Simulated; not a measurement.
# Rb: a line through a two-coordinate scan

How does the energy of Rb (Im-3m, No. 229; 1 atom in the cell) vary with c/a of the conventional cell, at volume per atom = 82.4 Å³?

Method: DFT LDA, scalar-relativistic, plane waves, PAW.

24 further runs of the same task are left out: 24 set aside as unsound or not needed.

## (1) The starting structure

The structure is cubic, space group Im-3m (No. 229). The conventional cell has a = 5.388 Å, b = 5.388 Å, c = 5.388 Å, α = 90.00°, β = 90.00°, γ = 90.00°.

As a file:

```
CELL_PARAMETERS angstrom
-2.69405 2.69405 2.69405
2.69405 -2.69405 2.69405
2.69405 2.69405 -2.69405
ATOMIC_POSITIONS crystal
Rb 0.00000 0.00000 0.00000
```

This cell was relaxed beforehand with the same method: volume 78.21 Å³/atom, gap on the mesh none (metal).

## (2) The scan

The energy is mapped over volume and the cell's shape.

The axes are (1) volume per atom: 7 values from 65.7 to 90.7 Å³; (2) c/a of the conventional cell: 9 values from 0.861 to 1.566.

Nothing else is relaxed (symmetry fixes all fractional coordinates). Energies count from the relaxed crystal. Points are written as (first, second).

## (3) Point (82.4 Å³, 0.861)

File input.yaml:

```yaml
crystal:
  lattice:
    - [-2.881108546, 2.881108546, 2.4812106798]
    - [2.881108546, -2.881108546, 2.4812106798]
    - [2.881108546, 2.881108546, -2.4812106798]
  atoms:
    - { symbol: Rb, position: [0.0, 0.0, 0.0] }
basis:
  ecutwfc: 420
kpoints:
  mp_grid: { grid: [14, 14, 14] }
hamiltonian:
  xc: lda
scf:
  occupations: { method: gaussian, width: 0.15 }
output:
  forces: true
  stress: true
  eigenvalues: true
```

Run with:

```console
$ dft run input.yaml --threads 1 --pin off --max-ram 2048MiB --backend cpu --events-out ev --progress --plain --runs-dir out
```

Log, cut to the lines that bear on the results:

```text
Warning: RAYON_NUM_THREADS=1 ignored (pool sized by the plan → 1); use --threads N
[...]
Pseudopotentials: kind: paw
Pseudopotential: Rb, paw, valence charge 9, recommended cutoff 420 eV (normal), Rb.paw
Functional definition: SPW92
[...]
Crystal: 1 atoms, lattice volume = 82.384 Å³
Basis set: ecut = 420 eV, 1593 PW (Γ)
Bands: 9, of which v1, the nominal top of the filled ones, is band 5 counted from 1 (4 counted from 0)
Symmetry: 16 space group operations
Space group: I4/mmm (ITA 139), of the structure as read, at distance tolerance 4.4e-5 Å
k-points: 244 of 2744
[...]
SCF iter   1: F=—  HF=-3170.755236 eV  |F-HF|=—  |Δ(HF+E_count)|=         —  Δρ=2.76e-3  dr2=2.86e-3  ethr=1.77e-3  ⟨swp⟩=7.1  Hψ=18000  notcnv=0
[...]
SCF iter   6: F=-3170.755222 eV  HF=-3170.755222 eV  |F-HF|=4.70e-8  |Δ(HF+E_count)|=   7.34e-7  Δρ=7.57e-6  dr2=5.96e-8  ethr=1.11e-9  ⟨swp⟩=5.4  Hψ=13530  notcnv=0
[...]
SCF converged after 6 iterations
Free energy (F): -3170.755222 eV
[...]
E sigma→0 (E₀):  -3170.750209 eV
Entropy (-TS):   -0.010027 eV (-10.027 meV/atom)
Fermi energy:    2.145250 eV
[...]
--- Forces (eV/Å), atoms counted from 1 ---
  atom   1  Rb    -0.00000000     0.00000000     0.00000000
[...]
--- Stress (GPa, compression-positive) ---
       -0.227113       0.000000       0.000000
        0.000000      -0.227113       0.000000
        0.000000       0.000000      -0.068085
  P = ⅓ Tr σ = -0.1741 GPa (-1.741 kbar)
--- Band table (eV; the first three rows and the last of 244) ---
  k-point 0: bands = ["-26.6716", "-10.6944", "-10.6944", "-10.6892", "0.0280", "5.3209", "6.1928", "6.1928", "6.2795"]
[...]
```

Run time: 5.6 s. Hardware: 1 thread of Intel Xeon Platinum 8488C (Sapphire Rapids), shared host; peak memory 0.5 GiB.

Energy on the map's scale: 5.8 meV/atom.

## (4) The run at (82.4 Å³, 0.928)

Edit input.yaml of step 3 so:

```diff
@@ -2,5 +2,5 @@
   lattice:
-    - [-2.881108546, 2.881108546, 2.4812106798]
-    - [2.881108546, -2.881108546, 2.4812106798]
-    - [2.881108546, 2.881108546, -2.4812106798]
+    - [-2.8102500808, 2.8102500808, 2.607912075]
+    - [2.8102500808, -2.8102500808, 2.607912075]
+    - [2.8102500808, 2.8102500808, -2.607912075]
   atoms:
```

Run with:

```console
$ dft run input.yaml --threads 1 --pin off --max-ram 2048MiB --backend cpu --events-out ev --progress --plain --runs-dir out
```

Log, cut to the lines that bear on the results:

```text
[...]
SCF converged after 6 iterations
Free energy (F): -3170.757654 eV
[...]
E sigma→0 (E₀):  -3170.752513 eV
Entropy (-TS):   -0.010283 eV (-10.283 meV/atom)
Fermi energy:    2.146021 eV
[...]
--- Forces (eV/Å), atoms counted from 1 ---
  atom   1  Rb    -0.00000000    -0.00000000    -0.00000000
[...]
--- Stress (GPa, compression-positive) ---
       -0.201159       0.000000       0.000000
        0.000000      -0.201159       0.000000
        0.000000       0.000000      -0.154136
  P = ⅓ Tr σ = -0.1855 GPa (-1.855 kbar)
--- Band table (eV; the first three rows and the last of 244) ---
  k-point 0: bands = ["-26.6698", "-10.6915", "-10.6915", "-10.6906", "0.0273", "5.5660", "5.9837", "5.9837", "6.5811"]
[...]
```

Wall time 5.6 s (1 thread of Intel Xeon Platinum 8488C (Sapphire Rapids), shared host); peak memory 0.51 GiB.

That is 3.4 meV/atom from the zero.

## (5) Point (82.4 Å³, 1.000)

Edit input.yaml of step 4 so:

```diff
@@ -2,5 +2,5 @@
   lattice:
-    - [-2.8102500808, 2.8102500808, 2.607912075]
-    - [2.8102500808, -2.8102500808, 2.607912075]
-    - [2.8102500808, 2.8102500808, -2.607912075]
+    - [-2.7411173449, 2.7411173449, 2.7411173449]
+    - [2.7411173449, -2.7411173449, 2.7411173449]
+    - [2.7411173449, 2.7411173449, -2.7411173449]
   atoms:
```

Run with:

```console
$ dft run input.yaml --threads 1 --pin off --max-ram 2048MiB --backend cpu --events-out ev --progress --plain --runs-dir out
```

Log, cut to the lines that bear on the results:

```text
[...]
SCF converged after 6 iterations
Free energy (F): -3170.758188 eV
[...]
E sigma→0 (E₀):  -3170.753002 eV
Entropy (-TS):   -0.010373 eV (-10.373 meV/atom)
Fermi energy:    2.144143 eV
[...]
--- Forces (eV/Å), atoms counted from 1 ---
  atom   1  Rb    -0.00000000     0.00000000     0.00000000
[...]
--- Stress (GPa, compression-positive) ---
       -0.187977      -0.000000       0.000000
       -0.000000      -0.187977       0.000000
        0.000000      -0.000000      -0.187977
  P = ⅓ Tr σ = -0.1880 GPa (-1.880 kbar)
--- Band table (eV; the first three rows and the last of 104) ---
  k-point 0: bands = ["-26.6699", "-10.6914", "-10.6914", "-10.6914", "0.0272", "5.8251", "5.8251", "5.8251", "6.8733"]
[...]
```

Run time: 2.4 s. Hardware: 1 thread of Intel Xeon Platinum 8488C (Sapphire Rapids), shared host; peak memory 0.42 GiB.

Energy on the map's scale: 2.8 meV/atom.

## (6) The run at (82.4 Å³, 1.078)

File input.yaml:

```yaml
crystal:
  lattice:
    - [-2.673673881, 2.673673881, 2.8811509742]
    - [2.673673881, -2.673673881, 2.8811509742]
    - [2.673673881, 2.673673881, -2.8811509742]
  atoms:
    - { symbol: Rb, position: [0.0, 0.0, 0.0] }
basis:
  ecutwfc: 420
kpoints:
  mp_grid: { grid: [14, 14, 14] }
hamiltonian:
  xc: lda
scf:
  occupations: { method: gaussian, width: 0.15 }
output:
  forces: true
  stress: true
  eigenvalues: true
```

Run with:

```console
$ dft run input.yaml --threads 1 --pin off --max-ram 2048MiB --backend cpu --events-out ev --progress --plain --runs-dir out
```

Log, cut to the lines that bear on the results:

```text
[...]
SCF converged after 6 iterations
Free energy (F): -3170.757942 eV
[...]
E sigma→0 (E₀):  -3170.752664 eV
Entropy (-TS):   -0.010555 eV (-10.555 meV/atom)
Fermi energy:    2.145036 eV
[...]
--- Forces (eV/Å), atoms counted from 1 ---
  atom   1  Rb     0.00000000     0.00000000     0.00000000
[...]
--- Stress (GPa, compression-positive) ---
       -0.182742       0.000000       0.000000
        0.000000      -0.182742       0.000000
        0.000000       0.000000      -0.193272
  P = ⅓ Tr σ = -0.1863 GPa (-1.863 kbar)
--- Band table (eV; the first three rows and the last of 244) ---
  k-point 0: bands = ["-26.6695", "-10.6912", "-10.6912", "-10.6906", "0.0272", "5.7178", "5.7178", "6.0978", "6.5965"]
[...]
```

Run time: 5.6 s. Hardware: 1 thread of Intel Xeon Platinum 8488C (Sapphire Rapids), shared host; peak memory 0.5 GiB.

That is 3.1 meV/atom from the zero.

## (7) Point (82.4 Å³, 1.161)

Edit input.yaml of step 6 so:

```diff
@@ -2,5 +2,5 @@
   lattice:
-    - [-2.673673881, 2.673673881, 2.8811509742]
-    - [2.673673881, -2.673673881, 2.8811509742]
-    - [2.673673881, 2.673673881, -2.8811509742]
+    - [-2.6079061109, 2.6079061109, 3.028300576]
+    - [2.6079061109, -2.6079061109, 3.028300576]
+    - [2.6079061109, 2.6079061109, -3.028300576]
   atoms:
```

Run with:

```console
$ dft run input.yaml --threads 1 --pin off --max-ram 2048MiB --backend cpu --events-out ev --progress --plain --runs-dir out
```

Log, cut to the lines that bear on the results:

```text
Warning: RAYON_NUM_THREADS=1 ignored (pool sized by the plan → 1); use --threads N
[...]
Pseudopotentials: kind: paw
Pseudopotential: Rb, paw, valence charge 9, recommended cutoff 420 eV (normal), Rb.paw
Functional definition: SPW92
[...]
Crystal: 1 atoms, lattice volume = 82.384 Å³
Basis set: ecut = 420 eV, 1587 PW (Γ)
Bands: 9, of which v1, the nominal top of the filled ones, is band 5 counted from 1 (4 counted from 0)
Symmetry: 16 space group operations
Space group: I4/mmm (ITA 139), of the structure as read, at distance tolerance 4.4e-5 Å
k-points: 244 of 2744
[...]
SCF iter   1: F=—  HF=-3170.757936 eV  |F-HF|=—  |Δ(HF+E_count)|=         —  Δρ=2.74e-3  dr2=2.61e-3  ethr=1.77e-3  ⟨swp⟩=7.0  Hψ=17875  notcnv=0
[...]
SCF iter   6: F=-3170.758016 eV  HF=-3170.758016 eV  |F-HF|=3.66e-8  |Δ(HF+E_count)|=   3.93e-8  Δρ=6.80e-6  dr2=5.71e-8  ethr=1.11e-9  ⟨swp⟩=5.6  Hψ=13498  notcnv=0
[...]
SCF converged after 6 iterations
Free energy (F): -3170.758016 eV
[...]
E sigma→0 (E₀):  -3170.752825 eV
Entropy (-TS):   -0.010382 eV (-10.382 meV/atom)
Fermi energy:    2.145155 eV
[...]
--- Forces (eV/Å), atoms counted from 1 ---
  atom   1  Rb    -0.00000000    -0.00000000     0.00000000
[...]
--- Stress (GPa, compression-positive) ---
       -0.189244       0.000000       0.000000
        0.000000      -0.189244       0.000000
        0.000000       0.000000      -0.171539
  P = ⅓ Tr σ = -0.1833 GPa (-1.833 kbar)
--- Band table (eV; the first three rows and the last of 244) ---
  k-point 0: bands = ["-26.6683", "-10.6907", "-10.6907", "-10.6892", "0.0271", "5.6617", "5.6617", "6.3359", "6.3822"]
[...]
```

It took 5.8 s on 1 thread of Intel Xeon Platinum 8488C (Sapphire Rapids), shared host; peak memory 0.5 GiB.

On the map this point reads 3.0 meV/atom.

## (8) The run at (82.4 Å³, 1.251)

File input.yaml:

```yaml
crystal:
  lattice:
    - [-2.5437464054, 2.5437464054, 3.1829898771]
    - [2.5437464054, -2.5437464054, 3.1829898771]
    - [2.5437464054, 2.5437464054, -3.1829898771]
  atoms:
    - { symbol: Rb, position: [0.0, 0.0, 0.0] }
basis:
  ecutwfc: 420
kpoints:
  mp_grid: { grid: [14, 14, 14] }
hamiltonian:
  xc: lda
scf:
  occupations: { method: gaussian, width: 0.15 }
output:
  forces: true
  stress: true
  eigenvalues: true
  write_density: true
  write_potential: true
  elf: true
  volumetric_format: npy
```

Run with:

```console
$ dft run input.yaml --threads 1 --pin off --max-ram 2048MiB --backend cpu --events-out ev --progress --plain --runs-dir out
```

Log, cut to the lines that bear on the results:

```text
Warning: RAYON_NUM_THREADS=1 ignored (pool sized by the plan → 1); use --threads N
[...]
Pseudopotentials: kind: paw
Pseudopotential: Rb, paw, valence charge 9, recommended cutoff 420 eV (normal), Rb.paw
Functional definition: SPW92
[...]
Crystal: 1 atoms, lattice volume = 82.384 Å³
Basis set: ecut = 420 eV, 1587 PW (Γ)
Bands: 9, of which v1, the nominal top of the filled ones, is band 5 counted from 1 (4 counted from 0)
Symmetry: 16 space group operations
Space group: I4/mmm (ITA 139), of the structure as read, at distance tolerance 4.4e-5 Å
k-points: 244 of 2744
[...]
SCF iter   1: F=—  HF=-3170.758740 eV  |F-HF|=—  |Δ(HF+E_count)|=         —  Δρ=2.70e-3  dr2=2.49e-3  ethr=1.77e-3  ⟨swp⟩=7.0  Hψ=18059  notcnv=0
[...]
SCF iter   6: F=-3170.758746 eV  HF=-3170.758746 eV  |F-HF|=3.89e-8  |Δ(HF+E_count)|=   9.97e-8  Δρ=6.81e-6  dr2=5.14e-8  ethr=1.11e-9  ⟨swp⟩=9.0  Hψ=17348  notcnv=0
[...]
SCF converged after 6 iterations
Free energy (F): -3170.758746 eV
[...]
E sigma→0 (E₀):  -3170.753784 eV
Entropy (-TS):   -0.009924 eV (-9.924 meV/atom)
Fermi energy:    2.145860 eV
[...]
--- Forces (eV/Å), atoms counted from 1 ---
  atom   1  Rb     0.00000000     0.00000000    -0.00000000
[...]
--- Stress (GPa, compression-positive) ---
       -0.194096       0.000000       0.000000
        0.000000      -0.194096       0.000000
        0.000000       0.000000      -0.156644
  P = ⅓ Tr σ = -0.1816 GPa (-1.816 kbar)
--- Band table (eV; the first three rows and the last of 244) ---
  k-point 0: bands = ["-26.6663", "-10.6894", "-10.6894", "-10.6874", "0.0269", "5.6561", "5.6561", "6.0962", "6.6755"]
[...]
```

It took 8.1 s on 1 thread of Intel Xeon Platinum 8488C (Sapphire Rapids), shared host; peak memory 0.5 GiB.

Axes a, b and c in the maps are those of this run's conventional cell (a, b, c = 5.087, 5.087, 6.366 Å).

Density in a lattice plane of the grid's cell (edges 5.09 and 6.37 Å, at 0.000 of the third edge), which holds Rb.

Values in e/Å³, 12 rows by 10 columns:
```
2.06 1.47 0.32 0.05 0.02 0.01 0.02 0.05 0.32 1.47
0.49 0.29 0.08 0.02 0.02 0.01 0.02 0.02 0.08 0.29
0.05 0.04 0.02 0.02 0.01 0.01 0.01 0.02 0.02 0.04
0.02 0.02 0.01 0.01 0.01 0.01 0.01 0.01 0.01 0.02
0.01 0.01 0.01 0.01 0.01 0.01 0.01 0.01 0.01 0.01
0.01 0.01 0.01 0.01 0.01 0.01 0.01 0.01 0.01 0.01
0.01 0.01 0.01 0.01 0.01 0.01 0.01 0.01 0.01 0.01
0.02 0.02 0.01 0.01 0.01 0.01 0.01 0.01 0.01 0.02
0.05 0.04 0.02 0.02 0.01 0.01 0.01 0.02 0.02 0.04
0.49 0.29 0.08 0.02 0.02 0.01 0.02 0.02 0.08 0.29
2.06 1.47 0.32 0.05 0.02 0.01 0.02 0.05 0.32 1.47
0.89 2.03 0.58 0.06 0.02 0.01 0.02 0.06 0.58 2.03
```
Columns run along the first of these edges and rows up along the second, over one cell in 10 and 12 even steps from the bottom left corner. Atoms in the plane (fractional): Rb at (0.00, 0.00).

ELF in the same plane.

Values, 12 rows by 10 columns:
```
0.74 0.86 0.70 0.11 0.09 0.28 0.09 0.11 0.70 0.86
0.78 0.66 0.23 0.05 0.18 0.38 0.18 0.05 0.23 0.66
0.13 0.08 0.05 0.13 0.35 0.44 0.35 0.13 0.05 0.08
0.08 0.11 0.20 0.33 0.38 0.38 0.38 0.33 0.20 0.11
0.32 0.34 0.38 0.36 0.31 0.28 0.31 0.36 0.38 0.34
0.39 0.40 0.39 0.34 0.27 0.24 0.27 0.34 0.39 0.40
0.32 0.34 0.38 0.36 0.31 0.28 0.31 0.36 0.38 0.34
0.08 0.11 0.20 0.33 0.38 0.38 0.38 0.33 0.20 0.11
0.13 0.08 0.05 0.13 0.35 0.44 0.35 0.13 0.05 0.08
0.78 0.66 0.23 0.05 0.18 0.38 0.18 0.05 0.23 0.66
0.74 0.86 0.70 0.11 0.09 0.28 0.09 0.11 0.70 0.86
0.01 0.70 0.81 0.17 0.07 0.24 0.07 0.17 0.81 0.70
```
Columns run along the first of these edges and rows up along the second, over one cell in 10 and 12 even steps from the bottom left corner. Atoms in the plane (fractional): Rb at (0.00, 0.00).

Both are smooth fields of the valence electrons: close to the nuclei they are not physical.

That is 2.3 meV/atom from the zero.

## (9) The run at (82.4 Å³, 1.453)

File input.yaml:

```yaml
crystal:
  lattice:
    - [-2.4201321978, 2.4201321978, 3.5164520834]
    - [2.4201321978, -2.4201321978, 3.5164520834]
    - [2.4201321978, 2.4201321978, -3.5164520834]
  atoms:
    - { symbol: Rb, position: [0.0, 0.0, 0.0] }
basis:
  ecutwfc: 420
kpoints:
  mp_grid: { grid: [14, 14, 14] }
hamiltonian:
  xc: lda
scf:
  occupations: { method: gaussian, width: 0.15 }
output:
  forces: true
  stress: true
  eigenvalues: true
```

Run with:

```console
$ dft run input.yaml --threads 1 --pin off --max-ram 2048MiB --backend cpu --events-out ev --progress --plain --runs-dir out
```

Log, cut to the lines that bear on the results:

```text
[...]
SCF converged after 6 iterations
Free energy (F): -3170.759895 eV
[...]
E sigma→0 (E₀):  -3170.755205 eV
Entropy (-TS):   -0.009380 eV (-9.380 meV/atom)
Fermi energy:    2.144223 eV
[...]
--- Forces (eV/Å), atoms counted from 1 ---
  atom   1  Rb     0.00000000    -0.00000000    -0.00000000
[...]
--- Stress (GPa, compression-positive) ---
       -0.172041      -0.000000      -0.000000
       -0.000000      -0.172041       0.000000
       -0.000000       0.000000      -0.199050
  P = ⅓ Tr σ = -0.1810 GPa (-1.810 kbar)
--- Band table (eV; the first three rows and the last of 244) ---
  k-point 0: bands = ["-26.6640", "-10.6878", "-10.6866", "-10.6866", "0.0265", "5.6835", "5.7896", "5.7896", "7.0469"]
[...]
```

It took 6.1 s on 1 thread of Intel Xeon Platinum 8488C (Sapphire Rapids), shared host; peak memory 0.51 GiB.

That is 1.1 meV/atom from the zero.

## (10) Grid point (82.4 Å³, 1.566)

File input.yaml:

```yaml
crystal:
  lattice:
    - [-2.3605626514, 2.3605626514, 3.6961689996]
    - [2.3605626514, -2.3605626514, 3.6961689996]
    - [2.3605626514, 2.3605626514, -3.6961689996]
  atoms:
    - { symbol: Rb, position: [0.0, 0.0, 0.0] }
basis:
  ecutwfc: 420
kpoints:
  mp_grid: { grid: [14, 14, 14] }
hamiltonian:
  xc: lda
scf:
  occupations: { method: gaussian, width: 0.15 }
output:
  forces: true
  stress: true
  eigenvalues: true
```

Run with:

```console
$ dft run input.yaml --threads 1 --pin off --max-ram 2048MiB --backend cpu --events-out ev --progress --plain --runs-dir out
```

Log, cut to the lines that bear on the results:

```text
Warning: RAYON_NUM_THREADS=1 ignored (pool sized by the plan → 1); use --threads N
[...]
Pseudopotentials: kind: paw
Pseudopotential: Rb, paw, valence charge 9, recommended cutoff 420 eV (normal), Rb.paw
Functional definition: SPW92
[...]
Crystal: 1 atoms, lattice volume = 82.384 Å³
Basis set: ecut = 420 eV, 1613 PW (Γ)
Bands: 9, of which v1, the nominal top of the filled ones, is band 5 counted from 1 (4 counted from 0)
Symmetry: 16 space group operations
Space group: I4/mmm (ITA 139), of the structure as read, at distance tolerance 4.4e-5 Å
k-points: 244 of 2744
[...]
SCF iter   1: F=—  HF=-3170.757914 eV  |F-HF|=—  |Δ(HF+E_count)|=         —  Δρ=2.69e-3  dr2=2.48e-3  ethr=1.77e-3  ⟨swp⟩=7.0  Hψ=18013  notcnv=0
[...]
SCF iter   6: F=-3170.757850 eV  HF=-3170.757850 eV  |F-HF|=3.56e-8  |Δ(HF+E_count)|=   1.94e-7  Δρ=6.69e-6  dr2=4.64e-8  ethr=1.11e-9  ⟨swp⟩=5.6  Hψ=13553  notcnv=0
[...]
SCF converged after 6 iterations
Free energy (F): -3170.757850 eV
[...]
E sigma→0 (E₀):  -3170.752987 eV
Entropy (-TS):   -0.009724 eV (-9.724 meV/atom)
Fermi energy:    2.148177 eV
[...]
--- Forces (eV/Å), atoms counted from 1 ---
  atom   1  Rb     0.00000000     0.00000000    -0.00000000
[...]
--- Stress (GPa, compression-positive) ---
       -0.132009       0.000000      -0.000000
        0.000000      -0.132009      -0.000000
       -0.000000      -0.000000      -0.274953
  P = ⅓ Tr σ = -0.1797 GPa (-1.797 kbar)
--- Band table (eV; the first three rows and the last of 244) ---
  k-point 0: bands = ["-26.6675", "-10.6936", "-10.6877", "-10.6877", "0.0271", "5.5079", "5.9224", "5.9224", "6.6532"]
[...]
```

Run time: 5.9 s. Hardware: 1 thread of Intel Xeon Platinum 8488C (Sapphire Rapids), shared host; peak memory 0.51 GiB.

Energy on the map's scale: 3.2 meV/atom.

## (11) Results

```
c/a of the conventional cell  step  energy (meV/atom)  slope (meV/atom per unit)  pressure (GPa)
                       0.861     3                5.8                        −63          −0.174
                       0.928     4                3.4                        −17          −0.185
                       1.000     5                2.8                          0          −0.188
                       1.078     6                3.1                          3          −0.186
                       1.161     7                3.0                         −5          −0.183
                       1.251     8                2.3                        −10          −0.182
                       1.348     –                1.3                         −8          −0.181
                       1.453     9                1.1                          6          −0.181
                       1.566    10                3.2                         31          −0.180
```

Energies count from the relaxed crystal. Rows without a step come from runs not printed here or follow by symmetry. Slopes come from the forces (and the stress, where the cell changes), not from differences of energies.

In words: Along the line the energy is lowest at 1.453, 1.1 meV/atom from the zero. The line crosses 2 dips; the next, at 1.000, lies 1.7 meV/atom higher. Energies and slopes round the minimum, fitted together, put the minimum at 1.4142, with a curvature of about 150 meV/atom per (unit)². The highest point computed, at 0.861, lies 4.7 meV/atom above the lowest. This is one cut through a surface in two coordinates; the map's lowest point lies off it.
